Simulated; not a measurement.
# LiWO2: properties of a relaxed candidate, part 2 of 3

The task, for LiWO2: see whether it has a gap, which orbitals make up the states near it and how charge is shared, tighten the relaxation, compute its phonons and repeat the electronic structure at other levels of theory.

DFT PBE, scalar-relativistic, plane waves, PAW.

## (5) Tight relaxation for the response runs, on the response runs' mesh and smearing

File input.yaml:

```yaml
crystal:
  lattice:
    - [2.7696569237, 0.0, 0.0]
    - [-1.3848284619, 2.3985932557, 0.0]
    - [0.0, 0.0, 5.5851360424]
  atoms:
    - { symbol: Li, position: [0.0, 0.0, 0.5] }
    - { symbol: W, position: [0.0, 0.0, 0.0] }
    - { symbol: O, position: [0.3333333333, 0.6666666667, 0.2579262259] }
    - { symbol: O, position: [0.6666666667, 0.3333333333, 0.7420737741] }
basis:
  ecutwfc: 420
kpoints:
  mp_grid: { grid: [21, 21, 8] }
hamiltonian:
  xc: pbe
scf:
  occupations: { method: fermi_dirac, width: 0.15 }
output:
  forces: true
  stress: true
  eigenvalues: true
relax:
  adjacent_minimum: "off"
  f_tol: 0.001
  max_steps: 60
  cell: { stress_tol: 0.01 }
```

Started as:

```console
$ dft run input.yaml --threads 1 --pin off --max-ram 2048MiB --backend cpu --events-out ev --progress --plain --runs-dir out
```

Log:

```text
Warning: RAYON_NUM_THREADS=1 ignored (pool sized by the plan → 1); use --threads N
Engine: dft, aarch64-unknown-linux-gnu
Pseudopotentials: kind: paw
Pseudopotential: Li, paw, valence charge 3, recommended cutoff 420 eV (normal), Li.paw
Pseudopotential: W, paw, valence charge 14, recommended cutoff 420 eV (normal), W.paw
Pseudopotential: O, paw, valence charge 6, recommended cutoff 420 eV (normal), O.paw
Functional definition: PBE
  parameter kappa = 0.804
  parameter beta = 0.06672455060314922
  exchange = pbe_x(kappa = kappa, mu = beta*pi^2/3)
  correlation = pbe_c(beta = beta)
Crystal: 4 atoms, lattice volume = 37.104 Å³
Basis set: ecut = 420 eV, 763 PW (Γ), exchange–correlation on 40×40×80 points (8 copies of the dense FFT grid, shifted against one another)
Bands: 19, of which v1, the nominal top of the filled ones, is band 15 counted from 1 (14 counted from 0)
Symmetry: 12 space group operations
Space group: P-3m1 (ITA 164), of the structure as read, at distance tolerance 3.3e-5 Å
k-points: 351 of 3528
Non-local potential: Li, projectors of the file, l = 0: 3, l = 1: 2, l = 2: 1
Non-local potential: W, projectors of the file, l = 0: 3, l = 1: 2, l = 2: 2, l = 3: 1
Non-local potential: O, projectors of the file, l = 0: 2, l = 1: 2, l = 2: 1
PAW form: soft (Blöchl's): semilocal exchange-correlation on the pseudo side does not see the compensation charge
PAW one-centre angular grid: Li, 110 points (default); XC on 64 Gauss nodes
PAW one-centre angular grid: W, 590 points (default); XC on 64 Gauss nodes
PAW one-centre angular grid: O, 110 points (default); XC on 64 Gauss nodes
Initial density: superposition of atomic densities (neutral atoms: chi_scale 0, normalization atom), corrected by the library's trained network
Initial wavefunctions: pseudopotential atomic-orbital guess
Functional: x = pbe(κ = 0.804, μ = 0.2195149727645171), c = pbe(β = 0.06672455060314922)
SCF iter   1: F=—  HF=-11726.373235 eV  |F-HF|=—  |Δ(HF+E_count)|=         —  Δρ=1.23e-2  dr2=7.19e-2  ethr=1.77e-3  ⟨swp⟩=5.1  Hψ=32559  notcnv=0
preconditioner: auto → none  [metal: Δε(μ)=0.009 eV  Ē_g=12.068 eV  σ=0.150 eV  W_gap=0.01  n_scr=4 (ndim 8)  ℏωp=26.6 eV  f_vac=0.000  D(μ)=0.85/eV (n_scr^D=2)  sad-step TF]
SCF iter   2: F=—  HF=-11726.365720 eV  |F-HF|=—  |Δ(HF+E_count)|=   7.51e-3  Δρ=8.35e-3  dr2=4.60e-2  ethr=2.48e-4  ⟨swp⟩=1.0  Hψ=9477  notcnv=0
SCF iter   3: F=—  HF=-11726.355054 eV  |F-HF|=—  |Δ(HF+E_count)|=   1.07e-2  Δρ=1.31e-3  dr2=5.46e-4  ethr=1.58e-4  ⟨swp⟩=2.5  Hψ=8465  notcnv=0
SCF iter   4: F=—  HF=-11726.354940 eV  |F-HF|=—  |Δ(HF+E_count)|=   1.13e-4  Δρ=4.47e-4  dr2=9.28e-5  ethr=1.88e-6  ⟨swp⟩=2.0  Hψ=9568  notcnv=0
SCF iter   5: F=—  HF=-11726.354921 eV  |F-HF|=—  |Δ(HF+E_count)|=   1.96e-5  Δρ=1.59e-4  dr2=8.13e-6  ethr=3.20e-7  ⟨swp⟩=2.0  Hψ=9360  notcnv=0
SCF iter   6: F=—  HF=-11726.354920 eV  |F-HF|=—  |Δ(HF+E_count)|=   8.72e-7  Δρ=3.19e-5  dr2=3.03e-7  ethr=2.80e-8  ⟨swp⟩=2.7  Hψ=9845  notcnv=0
SCF iter   7: F=-11726.354920 eV  HF=-11726.354920 eV  |F-HF|=1.60e-10  |Δ(HF+E_count)|=   4.42e-8  Δρ=5.41e-6  dr2=5.75e-9  ethr=3.45e-10  ⟨swp⟩=6.0  Hψ=29137  notcnv=0
SCF 1 converged in 7 iterations: F = -11726.354920 eV  dr2 = 5.75e-9
relax step   1: F+E_penalty+E_count = -11726.35492002 eV  Δ(F+E_penalty+E_count) = +0.000e0 eV  max|allowed force component| = 3.833e-3 eV/Å  Δτ_max = 0.0000 Å  P = +0.172 GPa  Ω = 37.104 Å³  (7 SCF iters, dr2 threshold 1.00e-7 eV, accepted)
Crystal: 4 atoms, lattice volume = 37.142 Å³
Initial density: handed on by an earlier stage of this run
Initial wavefunctions: those handed on with the density
iter 1 solved again at ethr=3.92e-8 eV; its pass at ethr=3.10e-3 eV (dr2=1.14e-5 eV) is discarded
SCF iter   1: F=—  HF=-11726.354759 eV  |F-HF|=—  |Δ(HF+E_count)|=         —  Δρ=2.46e-4  dr2=1.83e-5  ethr=3.92e-8  ⟨swp⟩=3.0  Hψ=35434  notcnv=0
preconditioner: auto → Kerker (q_TF=auto, 2.618 Å⁻¹)  [metal: Δε(μ)=0.006 eV  Ē_g=11.962 eV  σ=0.150 eV  W_gap=0.01  n_scr=10 (ndim 8)  ℏωp=26.6 eV  f_vac=0.000  D(μ)=0.87/eV (n_scr^D=2)]
SCF iter   2: F=—  HF=-11726.354754 eV  |F-HF|=—  |Δ(HF+E_count)|=   5.80e-6  Δρ=1.34e-4  dr2=7.25e-6  ethr=3.92e-8  ⟨swp⟩=2.0  Hψ=9921  notcnv=0
SCF iter   3: F=—  HF=-11726.354752 eV  |F-HF|=—  |Δ(HF+E_count)|=   1.78e-6  Δρ=5.69e-5  dr2=1.04e-6  ethr=2.50e-8  ⟨swp⟩=2.4  Hψ=11195  notcnv=0
SCF iter   4: F=—  HF=-11726.354752 eV  |F-HF|=—  |Δ(HF+E_count)|=   2.70e-7  Δρ=1.48e-5  dr2=1.91e-7  ethr=3.60e-9  ⟨swp⟩=2.0  Hψ=9327  notcnv=0
SCF iter   5: F=-11726.354752 eV  HF=-11726.354752 eV  |F-HF|=1.01e-8  |Δ(HF+E_count)|=   3.67e-8  Δρ=3.41e-6  dr2=1.51e-8  ethr=5.98e-10  ⟨swp⟩=4.2  Hψ=21063  notcnv=0
SCF 2 converged in 5 iterations: F = -11726.354752 eV  dr2 = 1.51e-8
relax step   2: F+E_penalty+E_count = -11726.35475153 eV  Δ(F+E_penalty+E_count) = +1.685e-4 eV  max|allowed force component| = 4.525e-3 eV/Å  Δτ_max = 0.0002 Å  P = -0.064 GPa  Ω = 37.142 Å³  energy of the carried Pulay correction = -1.628e-4 eV  (5 SCF iters, dr2 threshold 1.73e-7 eV, rejected (line search))
Crystal: 4 atoms, lattice volume = 37.130 Å³
iter 1 solved again at ethr=1.18e-8 eV; its pass at ethr=3.10e-3 eV (dr2=3.42e-6 eV) is discarded
SCF iter   1: F=—  HF=-11726.354842 eV  |F-HF|=—  |Δ(HF+E_count)|=         —  Δρ=1.45e-4  dr2=5.96e-6  ethr=1.18e-8  ⟨swp⟩=3.0  Hψ=35539  notcnv=0
preconditioner: auto → none  [metal: Δε(μ)=0.006 eV  Ē_g=11.964 eV  σ=0.150 eV  W_gap=0.01  n_scr=4 (ndim 8)  ℏωp=26.6 eV  f_vac=0.000  D(μ)=0.87/eV (n_scr^D=2)]
SCF iter   2: F=—  HF=-11726.354839 eV  |F-HF|=—  |Δ(HF+E_count)|=   3.67e-6  Δρ=4.96e-5  dr2=3.78e-7  ethr=1.18e-8  ⟨swp⟩=2.0  Hψ=11078  notcnv=0
SCF iter   3: F=—  HF=-11726.354839 eV  |F-HF|=—  |Δ(HF+E_count)|=   1.78e-8  Δρ=1.50e-5  dr2=2.48e-8  ethr=1.30e-9  ⟨swp⟩=2.7  Hψ=10821  notcnv=0
SCF iter   4: F=—  HF=-11726.354839 eV  |F-HF|=—  |Δ(HF+E_count)|=   1.24e-8  Δρ=3.66e-6  dr2=1.46e-9  ethr=8.55e-11  ⟨swp⟩=2.3  Hψ=9986  notcnv=0
SCF iter   5: F=—  HF=-11726.354839 eV  |F-HF|=—  |Δ(HF+E_count)|=   1.31e-9  Δρ=4.92e-7  dr2=2.83e-11  ethr=5.02e-12  ⟨swp⟩=2.0  Hψ=9562  notcnv=0
SCF iter   6: F=-11726.354839 eV  HF=-11726.354839 eV  |F-HF|=5.46e-12  |Δ(HF+E_count)|=  2.00e-11  Δρ=9.35e-8  dr2=8.65e-13  ethr=1.00e-12  ⟨swp⟩=6.0  Hψ=28873  notcnv=0
SCF 3 converged in 6 iterations: F = -11726.354839 eV  dr2 = 8.65e-13
relax step   3: F+E_penalty+E_count = -11726.35483867 eV  Δ(F+E_penalty+E_count) = +8.135e-5 eV  max|allowed force component| = 1.688e-3 eV/Å  Δτ_max = 0.0002 Å  P = +0.020 GPa  Ω = 37.130 Å³  energy of the carried Pulay correction = -1.101e-4 eV  (6 SCF iters, accepted)
[... 12 lines left out ...]
relax step   4: F+E_penalty+E_count = -11726.35482910 eV  Δ(F+E_penalty+E_count) = +9.572e-6 eV  max|allowed force component| = 6.394e-3 eV/Å  Δτ_max = 0.0004 Å  P = +0.048 GPa  Ω = 37.131 Å³  energy of the carried Pulay correction = -1.183e-4 eV  (6 SCF iters, dr2 threshold 1.24e-9 eV, rejected (line search))
[... 9 lines left out ...]
relax step   5: F+E_penalty+E_count = -11726.35482498 eV  Δ(F+E_penalty+E_count) = +1.370e-5 eV  max|allowed force component| = 5.847e-4 eV/Å  Δτ_max = 0.0001 Å  P = +0.009 GPa  Ω = 37.133 Å³  energy of the carried Pulay correction = -1.244e-4 eV  (6 SCF iters, accepted)
[... 15 lines left out ...]
relax step   6: F+E_penalty+E_count = -11726.35481362 eV  Δ(F+E_penalty+E_count) = +1.136e-5 eV  max|allowed force component| = 1.091e-5 eV/Å  Δτ_max = 0.0001 Å  P = +0.000 GPa  Ω = 37.136 Å³  energy of the carried Pulay correction = -1.359e-4 eV  (7 SCF iters, dr2 threshold 5.25e-10 eV, accepted)
[... 16 lines left out ...]
relax step   7: F+E_penalty+E_count = -11726.35496599 eV  Δ(F+E_penalty+E_count) = -1.524e-4 eV  max|allowed force component| = 1.043e-5 eV/Å  Δτ_max = 0.0000 Å  P = +0.006 GPa  Ω = 37.136 Å³  stress off target by 1.00e-2 GPa  SCF on the basis re-selected at this cell (its energy is not comparable with the rows above)  (9 SCF iters)
[... 14 lines left out ...]
relax step   8: F+E_penalty+E_count = -11726.35496209 eV  Δ(F+E_penalty+E_count) = +3.903e-6 eV  max|allowed force component| = 8.489e-6 eV/Å  Δτ_max = 0.0000 Å  P = +0.000 GPa  Ω = 37.136 Å³  energy of the carried Pulay correction = -3.945e-6 eV  (7 SCF iters, dr2 threshold 2.50e-10 eV, accepted)
iter 1 solved again at ethr=3.37e-9 eV; its pass at ethr=3.10e-3 eV (dr2=9.78e-7 eV) is discarded
SCF iter   1: F=—  HF=-11726.354968 eV  |F-HF|=—  |Δ(HF+E_count)|=         —  Δρ=1.87e-6  dr2=7.38e-10  ethr=3.37e-9  ⟨swp⟩=3.9  Hψ=54529  notcnv=0
SCF iter   2: F=—  HF=-11726.354966 eV  |F-HF|=—  |Δ(HF+E_count)|=   2.07e-6  Δρ=1.17e-6  dr2=4.88e-10  ethr=2.54e-12  ⟨swp⟩=3.2  Hψ=16286  notcnv=0
SCF iter   3: F=—  HF=-11726.354966 eV  |F-HF|=—  |Δ(HF+E_count)|=  6.18e-11  Δρ=7.01e-7  dr2=1.25e-10  ethr=1.68e-12  ⟨swp⟩=2.4  Hψ=10016  notcnv=0
SCF iter   4: F=—  HF=-11726.354966 eV  |F-HF|=—  |Δ(HF+E_count)|=  6.73e-11  Δρ=4.39e-7  dr2=3.84e-11  ethr=1.00e-12  ⟨swp⟩=1.0  Hψ=6669  notcnv=0
iter 5 did not close the SCF: its close was put off for the readings that it lacked (scf_convergence_deferred on its scf_iter line)
SCF iter   5: F=-11726.354966 eV  HF=-11726.354966 eV  |F-HF|=3.64e-12  |Δ(HF+E_count)|=  6.73e-11  Δρ=8.20e-8  dr2=1.12e-12  ethr=1.00e-12  ⟨swp⟩=1.0  Hψ=6669  notcnv=0
iter 6 did not close the SCF: its close was put off for the readings that it lacked (scf_convergence_deferred on its scf_iter line)
SCF iter   6: F=-11726.354966 eV  HF=-11726.354966 eV  |F-HF|=0.00e0  |Δ(HF+E_count)|=  1.82e-12  Δρ=6.39e-8  dr2=8.07e-13  ethr=1.00e-12  ⟨swp⟩=1.0  Hψ=6669  notcnv=0
iter 7 did not close the SCF: its close was put off for the readings that it lacked (scf_convergence_deferred on its scf_iter line)
SCF iter   7: F=-11726.354966 eV  HF=-11726.354966 eV  |F-HF|=5.46e-12  |Δ(HF+E_count)|=    0.00e0  Δρ=2.72e-8  dr2=1.36e-13  ethr=1.00e-12  ⟨swp⟩=1.0  Hψ=6669  notcnv=0
iter 8 did not close the SCF: its close was put off for the readings that it lacked (scf_convergence_deferred on its scf_iter line)
SCF iter   8: F=-11726.354966 eV  HF=-11726.354966 eV  |F-HF|=1.82e-12  |Δ(HF+E_count)|=  1.82e-12  Δρ=1.66e-8  dr2=5.76e-14  ethr=1.00e-12  ⟨swp⟩=1.0  Hψ=6669  notcnv=0
SCF iter   9: F=-11726.354966 eV  HF=-11726.354966 eV  |F-HF|=1.82e-12  |Δ(HF+E_count)|=    0.00e0  Δρ=4.67e-9  dr2=4.27e-15  ethr=1.00e-12  ⟨swp⟩=3.0  Hψ=22057  notcnv=0
SCF 9 converged in 9 iterations: F = -11726.354966 eV  dr2 = 4.27e-15
relax step   9: F+E_penalty+E_count = -11726.35496577 eV  Δ(F+E_penalty+E_count) = -3.681e-6 eV  max|allowed force component| = 8.280e-6 eV/Å  Δτ_max = 0.0000 Å  P = +0.000 GPa  Ω = 37.136 Å³  stress off target by 3.68e-4 GPa  SCF on the basis re-selected at this cell (its energy is not comparable with the rows above)  (9 SCF iters)
basis re-selected at this cell: Δ(F+E_penalty+E_count) = -3.681e-6 eV, ΔP = +0.000 GPa vs the last step (what re-selecting the basis moved, of the pressure what is left beyond the Pulay correction that the steps carried, after the strain that the cell walked since its last selection, with what the two solves' SCF thresholds leave and, on support functions, any second-order correction that the steps lacked; it is no measure of the basis error at this ecutwfc). This SCF's stress stands 3.68e-4 GPa from its target on what of the cell is left free (relax.cell.stress_tol is 1.00e-2 GPa) and its largest allowed force component is 8.28e-6 eV/Å (relax.f_tol is 1.00e-3 eV/Å): within both
SCF converged after 9 iterations
Free energy (F): -11726.354966 eV
Harris-Foulkes:  -11726.354966 eV  (|F-HF|=1.82e-12)
Internal energy: -11726.290950 eV  (E = F + TS)
E sigma→0 (E₀):  -11726.322958 eV
Entropy (-TS):   -0.064016 eV (-16.004 meV/atom)
Fermi energy:    14.645503 eV
--- Per-component energies (eV) ---
  E_band       = -209.913996
  E_kinetic    = 826.897464
  E_local      = -1724.529270  (includes V_loc(G=0)·N_el)
  E_nonlocal   = 63.583450
  E_hartree    = 638.162412
  E_xc         = -426.709189
  E_vxc        = -442.996025  (∫ρ·V_xc dr)
  E_paw        = -8899.692628  (= ΣΔE_a)
  E_vpaw       = -209.199233  (= ΣTr[D̂ρ^β])
  E_aug_tail   = 0.004798  (compensation charges beyond the density's cutoff)
  E_ewald      = -2204.007985
  E_smearing   = -0.064016  (= −TS)
  E_closure    = 0.000000  (closes the sum)
  Σ components = -11726.354966   (vs F -11726.354966, Δ=0.00e0)
--- Forces (eV/Å), atoms counted from 1 ---
  atom   1  Li    -0.00000000    -0.00000000     0.00000000
  atom   2  W      0.00000000     0.00000000     0.00000000
  atom   3  O     -0.00000000    -0.00000000    -0.00000828
  atom   4  O      0.00000000     0.00000000     0.00000828
  max |Σ_I F_I| component: 9.25e-18 eV/Å
--- Stress (GPa, compression-positive) ---
        0.000368       0.000000      -0.000000
        0.000000       0.000368      -0.000000
       -0.000000      -0.000000      -0.000113
  P = ⅓ Tr σ = 0.0002 GPa (0.002 kbar)
--- Band table (eV; the first three rows and the last of 351) ---
  k-point 0: bands = ["-60.5040", "-31.1766", "-24.9711", "-24.1654", "-24.1654", "-6.3290", "-5.1470", "5.5218", "9.4344", "9.4344", "9.9659", "11.4232", "11.4232", "12.1732", "14.2840", "14.2840", "17.4665", "17.8021", "17.8021"]
  k-point 1: bands = ["-60.5040", "-31.1767", "-24.9708", "-24.1653", "-24.1653", "-6.3151", "-5.1674", "5.5859", "9.4379", "9.4379", "9.7499", "11.4168", "11.4168", "12.3447", "14.2827", "14.2827", "17.5018", "17.8123", "17.8123"]
  k-point 2: bands = ["-60.5040", "-31.1769", "-24.9703", "-24.1653", "-24.1653", "-6.2793", "-5.2186", "5.7543", "9.2939", "9.4456", "9.4456", "11.4003", "11.4003", "12.6712", "14.2792", "14.2792", "17.6039", "17.8365", "17.8365"]
  k-point 350: bands = ["-60.3840", "-31.1302", "-25.0305", "-25.0305", "-24.6843", "-4.8147", "-4.8147", "7.4985", "7.4985", "7.5642", "8.4811", "8.4811", "9.2950", "14.3477", "14.3477", "16.7620", "19.0564", "19.0564", "23.5793"]
--- Relaxed structure (7 steps of the walk, 5 accepted, 2 SCFs on fresh bases) ---
  F+E_penalty+E_count = -11726.35496577 eV   max|allowed force component| = 8.280e-6 eV/Å   (the final SCF, on the basis selected at the relaxed cell)
  cell:  # Å, volume = 37.1365 Å³
    - [2.770971849781693, 2.8881158646144197e-11, -2.8737272592208494e-35]
    - [-1.3854859249158584, 2.399732015068063, 3.7077633263880424e-33]
    - [-1.9912958611217265e-33, 2.5800537985502695e-33, 5.584778768089673]
  atoms:
    - { symbol: Li, position: [5.97560917242527e-36, -4.2917638650217556e-35, 0.49999999999999994] }
    - { symbol: W, position: [-8.522746714938647e-36, -5.525449945568781e-35, 2.3696629232263975e-24] }
    - { symbol: O, position: [0.33333333333333337, 0.6666666666666667, 0.25785670357682544] }
    - { symbol: O, position: [0.6666666666666667, 0.3333333333333333, 0.7421432964231743] }
```

Wall time 2.4 min (1 thread of Arm Neoverse V1, shared host); peak memory 0.49 GiB.

The steps of the relaxation:

| step | energy from step 1 (eV/cell) | largest force component (eV/Å) | pressure (GPa) | volume (Å³) |
| --- | --- | --- | --- | --- |
| 1 | 0.0000 | 0.0038 | 0.17 | 37.10 |
| 2 | 0.0002 | 0.0045 | -0.06 | 37.14 |
| 3 | 0.0001 | 0.0017 | 0.02 | 37.13 |
| 4 | 0.0001 | 0.0064 | 0.05 | 37.13 |
| 5 | 0.0001 | 0.0006 | 0.01 | 37.13 |
| 6 | 0.0001 | 0.0000 | 0.00 | 37.14 |
| 7 | 0.0000 | 0.0000 | 0.01 | 37.14 |
| 8 | 0.0000 | 0.0000 | 0.00 | 37.14 |
| 9 | 0.0000 | 0.0000 | 0.00 | 37.14 |

Step 1 is the start. Steps 7, 9 each repeat the geometry before them on a plane-wave basis chosen anew, so the energy can jump there without any move. Steps 2, 4 were tried and not accepted.

|  | before | after | change |
| --- | --- | --- | --- |
| a (Å) | 2.770 | 2.771 | 0.0 % |
| b (Å) | 2.770 | 2.771 | 0.0 % |
| c (Å) | 5.585 | 5.585 | 0.0 % |
| volume (Å³/atom) | 9.28 | 9.28 | +0.1 % |
| shortest distance (Å) | 2.094 | 2.095 | 0.0 % |
| space group (0.01 Å) | P-3m1 | P-3m1 | same |

Forces and stress were held to the start's 12 operations: a distortion of lower symmetry was not tested.

## (6) Linear response at Γ

File input.yaml:

```yaml
crystal:
  lattice:
    - [2.7709718498, 0.0, 0.0]
    - [-1.3854859249, 2.3997320151, 0.0]
    - [0.0, 0.0, 5.5847787681]
  atoms:
    - { symbol: Li, position: [0.0, 0.0, 0.5] }
    - { symbol: W, position: [0.0, 0.0, 0.0] }
    - { symbol: O, position: [0.3333333333, 0.6666666667, 0.2578567036] }
    - { symbol: O, position: [0.6666666667, 0.3333333333, 0.7421432964] }
basis:
  ecutwfc: 420
kpoints:
  mp_grid: { grid: [21, 21, 8] }
hamiltonian:
  xc: pbe
scf:
  occupations: { method: fermi_dirac, width: 0.15 }
output:
  eigenvalues: true
phonons:
  method: dfpt
  eigenvectors: true
```

Started as:

```console
$ dft run input.yaml --threads 1 --pin off --max-ram 2048MiB --backend cpu --events-out ev --progress --plain --runs-dir out
```

Log:

```text
Warning: RAYON_NUM_THREADS=1 ignored (pool sized by the plan → 1); use --threads N
[... 10 set-up lines as earlier in the session ...]
Crystal: 4 atoms, lattice volume = 37.136 Å³
Basis set: ecut = 420 eV, 763 PW (Γ), exchange–correlation on 40×40×80 points (8 copies of the dense FFT grid, shifted against one another)
Bands: 19, of which v1, the nominal top of the filled ones, is band 15 counted from 1 (14 counted from 0)
[... 1 set-up line as earlier in the session ...]
k-points: 935 of 3528 (irreducible under 2 space group operations, time reversal used)
[... 10 set-up lines as earlier in the session ...]
SCF iter   1: F=—  HF=-11726.373090 eV  |F-HF|=—  |Δ(HF+E_count)|=         —  Δρ=1.22e-2  dr2=7.13e-2  ethr=1.77e-3  ⟨swp⟩=5.1  Hψ=86761  notcnv=0
preconditioner: auto → none  [metal: Δε(μ)=0.010 eV  Ē_g=12.062 eV  σ=0.150 eV  W_gap=0.02  n_scr=4 (ndim 8)  ℏωp=26.6 eV  f_vac=0.000  D(μ)=0.85/eV (n_scr^D=2)  sad-step TF]
SCF iter   2: F=—  HF=-11726.365649 eV  |F-HF|=—  |Δ(HF+E_count)|=   7.44e-3  Δρ=8.31e-3  dr2=4.55e-2  ethr=2.46e-4  ⟨swp⟩=1.0  Hψ=25245  notcnv=0
SCF iter   3: F=—  HF=-11726.355091 eV  |F-HF|=—  |Δ(HF+E_count)|=   1.06e-2  Δρ=1.30e-3  dr2=5.35e-4  ethr=1.57e-4  ⟨swp⟩=2.5  Hψ=22437  notcnv=0
SCF iter   4: F=—  HF=-11726.354984 eV  |F-HF|=—  |Δ(HF+E_count)|=   1.07e-4  Δρ=4.42e-4  dr2=9.07e-5  ethr=1.85e-6  ⟨swp⟩=2.0  Hψ=25400  notcnv=0
SCF iter   5: F=—  HF=-11726.354966 eV  |F-HF|=—  |Δ(HF+E_count)|=   1.88e-5  Δρ=1.57e-4  dr2=7.79e-6  ethr=3.13e-7  ⟨swp⟩=2.0  Hψ=24868  notcnv=0
SCF iter   6: F=—  HF=-11726.354966 eV  |F-HF|=—  |Δ(HF+E_count)|=   1.81e-7  Δρ=3.10e-5  dr2=2.78e-7  ethr=2.69e-8  ⟨swp⟩=2.7  Hψ=26219  notcnv=0
SCF iter   7: F=—  HF=-11726.354966 eV  |F-HF|=—  |Δ(HF+E_count)|=   1.60e-8  Δρ=5.32e-6  dr2=5.41e-9  ethr=9.57e-10  ⟨swp⟩=2.1  Hψ=25023  notcnv=0
SCF iter   8: F=—  HF=-11726.354966 eV  |F-HF|=—  |Δ(HF+E_count)|=   3.15e-9  Δρ=5.72e-7  dr2=7.00e-11  ethr=1.87e-11  ⟨swp⟩=2.1  Hψ=26339  notcnv=0
SCF iter   9: F=-11726.354966 eV  HF=-11726.354966 eV  |F-HF|=3.64e-12  |Δ(HF+E_count)|=  1.38e-10  Δρ=5.80e-8  dr2=7.84e-13  ethr=1.00e-12  ⟨swp⟩=6.6  Hψ=83288  notcnv=0
SCF 1 converged in 9 iterations: F = -11726.354966 eV  dr2 = 7.84e-13
DFPT response loops at Γ: preconditioner auto → Kerker (q_TF=auto, 2.618 Å⁻¹) (partly filled bands, converged f_vac=0.000); β = 1.00, the filter's whole step (`scf.mixing.beta` (0.50) is not read by the response loops under this deck's `scf.mixing.preconditioner`; to damp them name `kerker` or `kerker_dos`, under which they read `scf.mixing.beta`, and type it under 1.00, their step now; both keys bind the ground state too); Broyden in place of MSR1
the response loops of the zone centre start from zero, take more passes and end by a threshold: the memory limit or budget leaves too little room for the subspace of the ground state's own states beside the solves, or none could be made (phonons.method)
```

Wall time 11 min (1 thread of Arm Neoverse V1, shared host).

Time ran out before the run ended; nothing from it is used below.

(Continued in part 3 of 3.)
